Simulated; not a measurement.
**SrTiC: what a guessed cell relaxes into**

The task: take a trial cell of SrTiC to zero force and stress.

Program: an electronic-structure code. Level of theory: DFT PBE, scalar-relativistic, plane waves, PAW. These are calculated values, not measurements.

### Step 1. The structure to begin with

It takes space group P-6m2 (No. 187, hexagonal). Conventional cell: a = 4.250 Å, b = 4.250 Å, c = 4.496 Å, α = 90.00°, β = 90.00°, γ = 120.00°. Around Sr (site symmetry -6m2) lie 6 Ti at 3.33 Å and 6 C at 3.33 Å. Around Ti (site symmetry -6m2) lie 3 C at 2.45 Å. Around C (site symmetry -6m2) lie 3 Ti at 2.45 Å and 6 Sr at 3.33 Å.

As a file:

```cif
data_structure
_symmetry_space_group_name_H-M 'P-6m2'
_symmetry_Int_Tables_number 187
_cell_length_a 4.2497
_cell_length_b 4.2497
_cell_length_c 4.4961
_cell_angle_alpha 90.000
_cell_angle_beta 90.000
_cell_angle_gamma 120.000
_cell_volume 70.32
loop_
_atom_site_label
_atom_site_type_symbol
_atom_site_symmetry_multiplicity
_atom_site_Wyckoff_symbol
_atom_site_fract_x
_atom_site_fract_y
_atom_site_fract_z
_atom_site_occupancy
Sr1 Sr 1 a 0.00000 0.00000 0.00000 1
Ti1 Ti 1 f 0.66667 0.33333 0.50000 1
C1 C 1 d 0.33333 0.66667 0.50000 1
```

Recipe of the guess: species swapped into a database cell of CaAlSi (P-6m2, No. 187), with Sr on the Ca sites, Ti on the Al sites and C on the Si sites. The dimensions are guesses.

### Step 2. A first look at the guess

The input, input.yaml:

```yaml
crystal:
  lattice:
    - [4.24973326, 0.0, 0.0]
    - [-2.12486663, 3.68037696, 0.0]
    - [0.0, 0.0, 4.49614499]
  atoms:
    - { symbol: Sr, position: [0.0, 0.0, 0.0] }
    - { symbol: Ti, position: [0.66666667, 0.33333333, 0.5] }
    - { symbol: C, position: [0.33333333, 0.66666667, 0.5] }
basis:
  ecutwfc: 420
kpoints:
  mp_grid: { grid: [6, 6, 4] }
hamiltonian:
  xc: pbe
scf:
  occupations: { method: gaussian, width: 0.1 }
  lower_state_search: "off"
output:
  forces: true
  stress: true
  eigenvalues: true
```

Launch:

```
> dft run input.yaml --threads 1 --pin off --max-ram 2560MiB --backend cpu --events-out ev --progress --plain --runs-dir out
```

What it wrote, shortened:

```text
Warning: RAYON_NUM_THREADS=1 ignored (pool sized by the plan → 1); use --threads N
[...]
Pseudopotentials: kind: paw
Pseudopotential: Sr, paw, valence charge 10, recommended cutoff 420 eV (normal), Sr.paw
Pseudopotential: Ti, paw, valence charge 12, recommended cutoff 420 eV (normal), Ti.paw
Pseudopotential: C, paw, valence charge 4, recommended cutoff 420 eV (normal), C.paw
Functional definition: PBE
[...]
Crystal: 3 atoms, lattice volume = 70.322 Å³
Basis set: ecut = 420 eV, 1413 PW (Γ), exchange–correlation on 60×60×64 points (8 copies of the dense FFT grid, shifted against one another)
Bands: 17, of which v1, the nominal top of the filled ones, is band 13 counted from 1 (12 counted from 0)
Symmetry: 12 space group operations
Space group: P-6m2 (ITA 187), of the structure as read, at distance tolerance 4.1e-5 Å
k-points: 21 of 144 (time reversal used)
[...]
SCF iter   1: F=—  HF=-6292.754127 eV  |F-HF|=—  |Δ(HF+E_count)|=         —  Δρ=8.14e-3  dr2=4.78e-2  ethr=1.77e-3  ⟨swp⟩=6.8  Hψ=2237  notcnv=0
[...]
SCF iter   7: F=-6292.750853 eV  HF=-6292.750853 eV  |F-HF|=8.87e-9  |Δ(HF+E_count)|=   2.39e-7  Δρ=7.10e-6  dr2=3.03e-8  ethr=3.85e-10  ⟨swp⟩=6.5  Hψ=1786  notcnv=0
[...]
SCF converged after 7 iterations
Free energy (F): -6292.750853 eV
[...]
E sigma→0 (E₀):  -6292.738696 eV
Entropy (-TS):   -0.024313 eV (-8.104 meV/atom)
Fermi energy:    8.114439 eV
[...]
--- Forces (eV/Å), atoms counted from 1 ---
  atom   1  Sr     0.00000000     0.00000000     0.00000000
  atom   2  Ti    -0.00000000     0.00000000     0.00000000
  atom   3  C     -0.00000000     0.00000000     0.00000000
[...]
--- Stress (GPa, compression-positive) ---
      -19.364271      -0.000000       0.000000
        0.000000     -19.364271       0.000000
        0.000000       0.000000      -0.778000
  P = ⅓ Tr σ = -13.1688 GPa (-131.688 kbar)
--- Band table (eV; the first three rows and the last of 21) ---
  k-point 0: bands = ["-49.5692", "-27.4302", "-25.8333", "-25.8333", "-25.7618", "-9.5034", "-9.3708", "-9.3708", "-1.3887", "5.8932", "5.8932", "6.1643", "7.4871", "8.4634", "8.4634", "9.0407", "10.3650"]
[...]
```

It took 1.6 s on 1 thread of Intel Xeon Platinum 8488C (Sapphire Rapids), shared host; peak memory 0.4 GiB.

Read-out: pressure -13.2 GPa, largest force 0.00 eV/Å, gap on this mesh none (metal). A cheap, loose relaxation comes first.

### Step 3. Rough relaxation on the coarse mesh

Edit input.yaml of step 2 so:

```diff
@@ -22 +22,6 @@
   eigenvalues: true
+relax:
+  adjacent_minimum: "off"
+  f_tol: 0.04
+  max_steps: 70
+  cell: { stress_tol: 0.4 }
```

Launch:

```
> dft run input.yaml --threads 1 --pin off --max-ram 2560MiB --backend cpu --events-out ev --progress --plain --runs-dir out
```

What it wrote:

```text
Warning: RAYON_NUM_THREADS=1 ignored (pool sized by the plan → 1); use --threads N
Engine: dft, x86_64-unknown-linux-gnu
[... 5 set-up lines as earlier in the session ...]
  parameter kappa = 0.804
  parameter beta = 0.06672455060314922
  exchange = pbe_x(kappa = kappa, mu = beta*pi^2/3)
  correlation = pbe_c(beta = beta)
Crystal: 3 atoms, lattice volume = 70.322 Å³
Basis set: ecut = 420 eV, 1413 PW (Γ), exchange–correlation on 60×60×64 points (8 copies of the dense FFT grid, shifted against one another)
Bands: 17, of which v1, the nominal top of the filled ones, is band 13 counted from 1 (12 counted from 0)
[... 2 set-up lines as earlier in the session ...]
k-points: 21 of 144 (time reversal used)
Non-local potential: Sr, projectors of the file, l = 0: 3, l = 1: 2, l = 2: 2
Non-local potential: Ti, projectors of the file, l = 0: 3, l = 1: 2, l = 2: 3, l = 3: 1
Non-local potential: C, projectors of the file, l = 0: 2, l = 1: 2, l = 2: 1
PAW form: soft (Blöchl's): semilocal exchange-correlation on the pseudo side does not see the compensation charge
PAW one-centre angular grid: Sr, 110 points (default); XC on 64 Gauss nodes
PAW one-centre angular grid: Ti, 590 points (default); XC on 64 Gauss nodes
PAW one-centre angular grid: C, 110 points (default); XC on 64 Gauss nodes
Initial density: superposition of atomic densities (neutral atoms: chi_scale 0, normalization atom), corrected by the library's trained network
Initial wavefunctions: pseudopotential atomic-orbital guess
Functional: x = pbe(κ = 0.804, μ = 0.2195149727645171), c = pbe(β = 0.06672455060314922)
SCF iter   1: F=—  HF=-6292.754127 eV  |F-HF|=—  |Δ(HF+E_count)|=         —  Δρ=8.14e-3  dr2=4.78e-2  ethr=1.77e-3  ⟨swp⟩=6.8  Hψ=2237  notcnv=0
preconditioner: auto → Kerker (q_TF=auto, 2.311 Å⁻¹)  [metal: Δε(μ)=0.042 eV  Ē_g=4.109 eV  σ=0.100 eV  W_gap=0.23  n_scr=20 (ndim 8)  ℏωp=14.0 eV  f_vac=0.000  D(μ)=4.83/eV (n_scr^D=58)]
SCF iter   2: F=—  HF=-6292.751430 eV  |F-HF|=—  |Δ(HF+E_count)|=   2.70e-3  Δρ=4.46e-3  dr2=1.27e-2  ethr=1.84e-4  ⟨swp⟩=1.0  Hψ=526  notcnv=0
SCF iter   3: F=—  HF=-6292.750957 eV  |F-HF|=—  |Δ(HF+E_count)|=   4.73e-4  Δρ=8.91e-4  dr2=7.01e-4  ethr=4.88e-5  ⟨swp⟩=2.0  Hψ=402  notcnv=0
SCF iter   4: F=—  HF=-6292.750894 eV  |F-HF|=—  |Δ(HF+E_count)|=   6.34e-5  Δρ=2.79e-4  dr2=1.01e-4  ethr=2.69e-6  ⟨swp⟩=2.4  Hψ=492  notcnv=0
SCF iter   5: F=—  HF=-6292.750875 eV  |F-HF|=—  |Δ(HF+E_count)|=   1.85e-5  Δρ=9.61e-5  dr2=8.61e-6  ethr=3.88e-7  ⟨swp⟩=2.0  Hψ=439  notcnv=0
SCF iter   6: F=—  HF=-6292.750853 eV  |F-HF|=—  |Δ(HF+E_count)|=   2.26e-5  Δρ=2.93e-5  dr2=5.40e-7  ethr=3.31e-8  ⟨swp⟩=2.6  Hψ=613  notcnv=0
SCF iter   7: F=-6292.750853 eV  HF=-6292.750853 eV  |F-HF|=8.95e-9  |Δ(HF+E_count)|=   2.39e-7  Δρ=7.09e-6  dr2=3.02e-8  ethr=3.85e-10  ⟨swp⟩=6.5  Hψ=1786  notcnv=0
SCF 1 converged in 7 iterations: F = -6292.750853 eV  dr2 = 3.02e-8
relax step   1: F+E_penalty+E_count = -6292.75085305 eV  Δ(F+E_penalty+E_count) = +0.000e0 eV  max|allowed force component| = 7.864e-17 eV/Å  Δτ_max = 0.0000 Å  P = -13.169 GPa  Ω = 70.322 Å³  (7 SCF iters, dr2 threshold 1.00e-7 eV, accepted)
Crystal: 3 atoms, lattice volume = 63.706 Å³
Basis set: ecut = 420 eV, 1263 PW (Γ), exchange–correlation on 60×60×64 points (8 copies of the dense FFT grid, shifted against one another)
Initial density: handed on by an earlier stage of this run
Initial wavefunctions: those handed on with the density
iter 1 solved again at ethr=7.32e-4 eV; its pass at ethr=3.10e-3 eV (dr2=1.90e-1 eV) is discarded
SCF iter   1: F=—  HF=-6293.515580 eV  |F-HF|=—  |Δ(HF+E_count)|=         —  Δρ=1.37e-2  dr2=1.91e-1  ethr=7.32e-4  ⟨swp⟩=1.1  Hψ=2517  notcnv=0
preconditioner: auto → Kerker (q_TF=auto, 2.350 Å⁻¹)  [metal: Δε(μ)=0.047 eV  Ē_g=9.785 eV  σ=0.100 eV  W_gap=0.26  n_scr=20 (ndim 8)  ℏωp=18.6 eV  f_vac=0.000  D(μ)=4.10/eV (n_scr^D=52)]
SCF iter   2: F=—  HF=-6293.492651 eV  |F-HF|=—  |Δ(HF+E_count)|=   2.29e-2  Δρ=4.48e-3  dr2=1.98e-2  ethr=7.32e-4  ⟨swp⟩=2.0  Hψ=503  notcnv=0
SCF iter   3: F=—  HF=-6293.490272 eV  |F-HF|=—  |Δ(HF+E_count)|=   2.38e-3  Δρ=1.02e-3  dr2=6.46e-4  ethr=7.63e-5  ⟨swp⟩=2.0  Hψ=432  notcnv=0
SCF iter   4: F=—  HF=-6293.490392 eV  |F-HF|=—  |Δ(HF+E_count)|=   1.20e-4  Δρ=2.58e-4  dr2=6.04e-5  ethr=2.48e-6  ⟨swp⟩=2.0  Hψ=437  notcnv=0
SCF iter   5: F=—  HF=-6293.490387 eV  |F-HF|=—  |Δ(HF+E_count)|=   4.98e-6  Δρ=9.17e-5  dr2=9.98e-6  ethr=2.32e-7  ⟨swp⟩=2.8  Hψ=581  notcnv=0
SCF iter   6: F=—  HF=-6293.490389 eV  |F-HF|=—  |Δ(HF+E_count)|=   2.53e-6  Δρ=3.17e-5  dr2=7.94e-7  ethr=3.84e-8  ⟨swp⟩=2.2  Hψ=470  notcnv=0
SCF iter   7: F=-6293.490389 eV  HF=-6293.490389 eV  |F-HF|=3.28e-8  |Δ(HF+E_count)|=   1.34e-7  Δρ=9.01e-6  dr2=8.62e-8  ethr=1.15e-9  ⟨swp⟩=6.9  Hψ=1800  notcnv=0
SCF 2 converged in 7 iterations: F = -6293.490389 eV  dr2 = 8.62e-8
relax step   2: F+E_penalty+E_count = -6293.49038944 eV  Δ(F+E_penalty+E_count) = -7.395e-1 eV  max|allowed force component| = 8.172e-17 eV/Å  Δτ_max = 0.0000 Å  P = -9.612 GPa  Ω = 63.706 Å³  energy of the carried Pulay correction = +3.164e-3 eV  (7 SCF iters, dr2 threshold 3.00e-7 eV, accepted)
Crystal: 3 atoms, lattice volume = 58.078 Å³
Basis set: ecut = 420 eV, 1131 PW (Γ), exchange–correlation on 60×60×64 points (8 copies of the dense FFT grid, shifted against one another)
iter 1 solved again at ethr=7.30e-4 eV; its pass at ethr=3.10e-3 eV (dr2=1.90e-1 eV) is discarded
SCF iter   1: F=—  HF=-6294.003913 eV  |F-HF|=—  |Δ(HF+E_count)|=         —  Δρ=1.54e-2  dr2=1.92e-1  ethr=7.30e-4  ⟨swp⟩=1.0  Hψ=2614  notcnv=0
preconditioner: auto → Kerker (q_TF=auto, 2.386 Å⁻¹)  [metal: Δε(μ)=0.016 eV  Ē_g=10.054 eV  σ=0.100 eV  W_gap=0.09  n_scr=20 (ndim 8)  ℏωp=19.5 eV  f_vac=0.000  D(μ)=4.32/eV (n_scr^D=52)]
SCF iter   2: F=—  HF=-6293.975528 eV  |F-HF|=—  |Δ(HF+E_count)|=   2.84e-2  Δρ=5.23e-3  dr2=1.84e-2  ethr=7.30e-4  ⟨swp⟩=2.0  Hψ=535  notcnv=0
SCF iter   3: F=—  HF=-6293.973267 eV  |F-HF|=—  |Δ(HF+E_count)|=   2.26e-3  Δρ=1.60e-3  dr2=1.18e-3  ethr=7.09e-5  ⟨swp⟩=2.0  Hψ=445  notcnv=0
SCF iter   4: F=—  HF=-6293.973396 eV  |F-HF|=—  |Δ(HF+E_count)|=   1.29e-4  Δρ=2.67e-4  dr2=6.74e-5  ethr=4.54e-6  ⟨swp⟩=2.3  Hψ=460  notcnv=0
SCF iter   5: F=—  HF=-6293.973393 eV  |F-HF|=—  |Δ(HF+E_count)|=   3.20e-6  Δρ=1.02e-4  dr2=7.83e-6  ethr=2.59e-7  ⟨swp⟩=2.2  Hψ=510  notcnv=0
SCF iter   6: F=—  HF=-6293.973394 eV  |F-HF|=—  |Δ(HF+E_count)|=   1.18e-6  Δρ=3.35e-5  dr2=7.52e-7  ethr=3.01e-8  ⟨swp⟩=2.5  Hψ=560  notcnv=0
SCF iter   7: F=-6293.973394 eV  HF=-6293.973394 eV  |F-HF|=5.92e-9  |Δ(HF+E_count)|=   1.99e-7  Δρ=8.30e-6  dr2=4.53e-8  ethr=1.15e-9  ⟨swp⟩=6.6  Hψ=1723  notcnv=0
SCF 3 converged in 7 iterations: F = -6293.973394 eV  dr2 = 4.53e-8
relax step   3: F+E_penalty+E_count = -6293.97339429 eV  Δ(F+E_penalty+E_count) = -4.830e-1 eV  max|allowed force component| = 2.683e-16 eV/Å  Δτ_max = 0.0000 Å  P = -3.311 GPa  Ω = 58.078 Å³  energy of the carried Pulay correction = +6.131e-3 eV  (7 SCF iters, dr2 threshold 3.00e-7 eV, accepted)
[... 12 lines left out ...]
relax step   4: F+E_penalty+E_count = -6294.20299266 eV  Δ(F+E_penalty+E_count) = -2.296e-1 eV  max|allowed force component| = 1.758e-16 eV/Å  Δτ_max = 0.0000 Å  P = +2.281 GPa  Ω = 55.786 Å³  energy of the carried Pulay correction = +7.505e-3 eV  (7 SCF iters, dr2 threshold 3.00e-7 eV, accepted)
[... 12 lines left out ...]
relax step   5: F+E_penalty+E_count = -6294.27196427 eV  Δ(F+E_penalty+E_count) = -6.897e-2 eV  max|allowed force component| = 2.421e-16 eV/Å  Δτ_max = 0.0000 Å  P = +1.739 GPa  Ω = 57.232 Å³  energy of the carried Pulay correction = +6.800e-3 eV  (6 SCF iters, dr2 threshold 3.00e-7 eV, accepted)
[... 11 lines left out ...]
relax step   6: F+E_penalty+E_count = -6294.28614933 eV  Δ(F+E_penalty+E_count) = -1.419e-2 eV  max|allowed force component| = 2.498e-16 eV/Å  Δτ_max = 0.0000 Å  P = +0.006 GPa  Ω = 59.013 Å³  energy of the carried Pulay correction = +5.897e-3 eV  (6 SCF iters, dr2 threshold 3.00e-7 eV, accepted)
[... 12 lines left out ...]
relax step   7: F+E_penalty+E_count = -6294.29217298 eV  Δ(F+E_penalty+E_count) = -6.024e-3 eV  max|allowed force component| = 2.552e-16 eV/Å  Δτ_max = 0.0000 Å  P = +0.160 GPa  Ω = 59.013 Å³  stress off target by 6.77e-1 GPa  SCF on the basis re-selected at this cell (its energy is not comparable with the rows above)  (6 SCF iters)
[... 13 lines left out ...]
relax step   8: F+E_penalty+E_count = -6294.29318483 eV  Δ(F+E_penalty+E_count) = -1.012e-3 eV  max|allowed force component| = 1.480e-16 eV/Å  Δτ_max = 0.0000 Å  P = +0.081 GPa  Ω = 59.310 Å³  energy of the carried Pulay correction = -1.287e-4 eV  (6 SCF iters, dr2 threshold 3.00e-7 eV, accepted)
iter 1 solved again at ethr=1.26e-6 eV; its pass at ethr=3.10e-3 eV (dr2=3.29e-4 eV) is discarded
SCF iter   1: F=—  HF=-6294.293332 eV  |F-HF|=—  |Δ(HF+E_count)|=         —  Δρ=5.98e-5  dr2=6.45e-8  ethr=1.26e-6  ⟨swp⟩=3.1  Hψ=3163  notcnv=0
eigensolver tolerance schedule: the retry pair's looser diagonalisation over-reported the residual by 5096.26 of it (diagonalisation noise at an unbounded share of the residual, at the tolerance the schedule requests for it); recorded, not acted on — ethr = c·dr2/N_el stays at c = 1.0e-1
preconditioner: auto → Resta (q_TF=auto, 2.378 Å⁻¹)  ε∞=4.6  [insulator: Δε(μ)=0.206 eV  Ē_g=10.224 eV  σ=0.100 eV  W_gap=0.66  n_scr=20 (ndim 8)  ℏωp=19.3 eV  f_vac=0.000  D(μ)=1.44/eV (n_scr^D=8)  ε∞_Penn≈4.6]
SCF iter   2: F=—  HF=-6294.293336 eV  |F-HF|=—  |Δ(HF+E_count)|=   3.90e-6  Δρ=3.03e-5  dr2=1.62e-8  ethr=2.48e-10  ⟨swp⟩=3.5  Hψ=795  notcnv=0
iter 3 did not close the SCF: its close was put off for the readings that it lacked (scf_convergence_deferred on its scf_iter line)
SCF iter   3: F=-6294.293341 eV  HF=-6294.293340 eV  |F-HF|=2.22e-8  |Δ(HF+E_count)|=   4.15e-6  Δρ=2.56e-6  dr2=8.38e-10  ethr=6.23e-11  ⟨swp⟩=2.0  Hψ=504  notcnv=0
iter 4 did not close the SCF: its close was put off for the readings that it lacked (scf_convergence_deferred on its scf_iter line)
SCF iter   4: F=-6294.293341 eV  HF=-6294.293341 eV  |F-HF|=1.64e-11  |Δ(HF+E_count)|=   2.27e-8  Δρ=3.50e-7  dr2=4.47e-11  ethr=3.22e-12  ⟨swp⟩=2.0  Hψ=457  notcnv=0
iter 5 did not close the SCF: its close was put off for the readings that it lacked (scf_convergence_deferred on its scf_iter line)
SCF iter   5: F=-6294.293341 eV  HF=-6294.293341 eV  |F-HF|=2.73e-12  |Δ(HF+E_count)|=  3.00e-11  Δρ=6.26e-8  dr2=2.62e-12  ethr=1.00e-12  ⟨swp⟩=1.0  Hψ=357  notcnv=0
SCF iter   6: F=-6294.293341 eV  HF=-6294.293341 eV  |F-HF|=9.09e-13  |Δ(HF+E_count)|=  3.64e-12  Δρ=2.48e-8  dr2=4.01e-13  ethr=1.00e-12  ⟨swp⟩=2.0  Hψ=929  notcnv=0
SCF 9 converged in 6 iterations: F = -6294.293341 eV  dr2 = 4.01e-13
relax step   9: F+E_penalty+E_count = -6294.29334051 eV  Δ(F+E_penalty+E_count) = -1.557e-4 eV  max|allowed force component| = 1.696e-16 eV/Å  Δτ_max = 0.0000 Å  P = +0.085 GPa  Ω = 59.310 Å³  stress off target by 1.12e-1 GPa  SCF on the basis re-selected at this cell (its energy is not comparable with the rows above)  (6 SCF iters)
basis re-selected at this cell: Δ(F+E_penalty+E_count) = -1.557e-4 eV, ΔP = +0.004 GPa vs the last step (what re-selecting the basis moved, of the pressure what is left beyond the Pulay correction that the steps carried, after the strain that the cell walked since its last selection, with what the two solves' SCF thresholds leave and, on support functions, any second-order correction that the steps lacked; it is no measure of the basis error at this ecutwfc). This SCF's stress stands 1.12e-1 GPa from its target on what of the cell is left free (relax.cell.stress_tol is 4.00e-1 GPa) and its largest allowed force component is 1.70e-16 eV/Å (relax.f_tol is 4.00e-2 eV/Å): within both
SCF converged after 6 iterations
Free energy (F): -6294.293341 eV
Harris-Foulkes:  -6294.293341 eV  (|F-HF|=9.09e-13)
Internal energy: -6294.286141 eV  (E = F + TS)
E sigma→0 (E₀):  -6294.289741 eV
Entropy (-TS):   -0.007199 eV (-2.400 meV/atom)
Fermi energy:    10.220292 eV
--- Per-component energies (eV) ---
  E_band       = -262.679071
  E_kinetic    = 603.598863
  E_local      = -1778.138927  (includes V_loc(G=0)·N_el)
  E_nonlocal   = 236.820589
  E_hartree    = 617.403964
  E_xc         = -318.359674
  E_vxc        = -342.885761  (∫ρ·V_xc dr)
  E_paw        = -3840.565112  (= ΣΔE_a)
  E_vpaw       = -216.881923  (= ΣTr[D̂ρ^β])
  E_aug_tail   = 0.000140  (compensation charges beyond the density's cutoff)
  E_ewald      = -1815.045984
  E_smearing   = -0.007199  (= −TS)
  E_closure    = 0.000000  (closes the sum)
  Σ components = -6294.293341   (vs F -6294.293341, Δ=0.00e0)
--- Forces (eV/Å), atoms counted from 1 ---
  atom   1  Sr     0.00000000    -0.00000000    -0.00000000
  atom   2  Ti    -0.00000000    -0.00000000     0.00000000
  atom   3  C      0.00000000    -0.00000000    -0.00000000
  max |Σ_I F_I| component: 5.23e-16 eV/Å
--- Stress (GPa, compression-positive) ---
        0.071055       0.000000      -0.000000
        0.000000       0.071055       0.000000
       -0.000000       0.000000       0.111783
  P = ⅓ Tr σ = 0.0846 GPa (0.846 kbar)
--- Band table (eV; the first three rows and the last of 21) ---
  k-point 0: bands = ["-46.7738", "-25.5409", "-23.0676", "-23.0268", "-23.0268", "-7.6197", "-7.2824", "-7.2824", "-0.1251", "7.3894", "7.3894", "7.5723", "8.3649", "11.3115", "11.3115", "12.0605", "13.3288"]
  k-point 1: bands = ["-46.7738", "-25.5429", "-23.0643", "-23.0268", "-23.0268", "-7.6504", "-7.2823", "-7.2823", "0.0220", "6.7692", "7.3713", "7.3713", "9.3160", "11.1993", "11.1993", "11.7508", "13.5898"]
  k-point 2: bands = ["-46.7738", "-25.5448", "-23.0610", "-23.0268", "-23.0268", "-7.6806", "-7.2821", "-7.2821", "0.1775", "6.2879", "7.3540", "7.3540", "10.4027", "10.8804", "11.0892", "11.0892", "13.9781"]
  k-point 20: bands = ["-46.7676", "-25.4540", "-23.0897", "-23.0768", "-23.0579", "-7.7814", "-7.7811", "-7.4960", "1.1163", "7.5593", "7.6610", "8.3127", "9.9696", "10.0007", "10.6460", "11.1105", "12.2102"]
--- Relaxed structure (7 steps of the walk, 7 accepted, 2 SCFs on fresh bases) ---
  F+E_penalty+E_count = -6294.29334051 eV   max|allowed force component| = 1.696e-16 eV/Å   (the final SCF, on the basis selected at the relaxed cell)
  cell:  # Å, volume = 59.3098 Å³
    - [3.6379895863570644, 1.5956841243449397e-33, 0.0]
    - [-1.8189947931785322, 3.15059140048846, 0.0]
    - [0.0, 0.0, 5.174554643463528]
  atoms:
    - { symbol: Sr, position: [5.2045643187885204e-33, 1.0117073871423166e-32, 0.0] }
    - { symbol: Ti, position: [0.6666666666666667, 0.33333333333333337, 0.5000000000000001] }
    - { symbol: C, position: [0.33333333333333337, 0.6666666666666667, 0.5000000000000001] }
```

It took 27 s on 1 thread of Intel Xeon Platinum 8488C (Sapphire Rapids), shared host; peak memory 0.42 GiB.

Relaxation path:

| step | energy from step 1 (eV/cell) | largest force component (eV/Å) | pressure (GPa) | volume (Å³) |
| --- | --- | --- | --- | --- |
| 1 | 0.0000 | 0.0000 | -13.17 | 70.32 |
| 2 | -0.7395 | 0.0000 | -9.61 | 63.71 |
| 3 | -1.2225 | 0.0000 | -3.31 | 58.08 |
| 4 | -1.4521 | 0.0000 | 2.28 | 55.79 |
| 5 | -1.5211 | 0.0000 | 1.74 | 57.23 |
| 6 | -1.5353 | 0.0000 | 0.01 | 59.01 |
| 7 | -1.5413 | 0.0000 | 0.16 | 59.01 |
| 8 | -1.5423 | 0.0000 | 0.08 | 59.31 |
| 9 | -1.5425 | 0.0000 | 0.08 | 59.31 |

Step 1 is the start. Steps 7, 9 each repeat the geometry before them on a plane-wave basis chosen anew, so the energy can jump there without any move.

|  | before | after | change |
| --- | --- | --- | --- |
| a (Å) | 4.250 | 3.638 | -14.4 % |
| b (Å) | 4.250 | 3.638 | -14.4 % |
| c (Å) | 4.496 | 5.175 | +15.1 % |
| volume (Å³/atom) | 23.44 | 19.77 | -15.7 % |
| shortest distance (Å) | 2.454 | 2.100 | -14.4 % |
| space group (0.01 Å) | P-6m2 | P-6m2 | same |

Forces and stress were held to the start's 12 operations: a distortion of lower symmetry was not tested.

(Continued in part 2 of 2.)
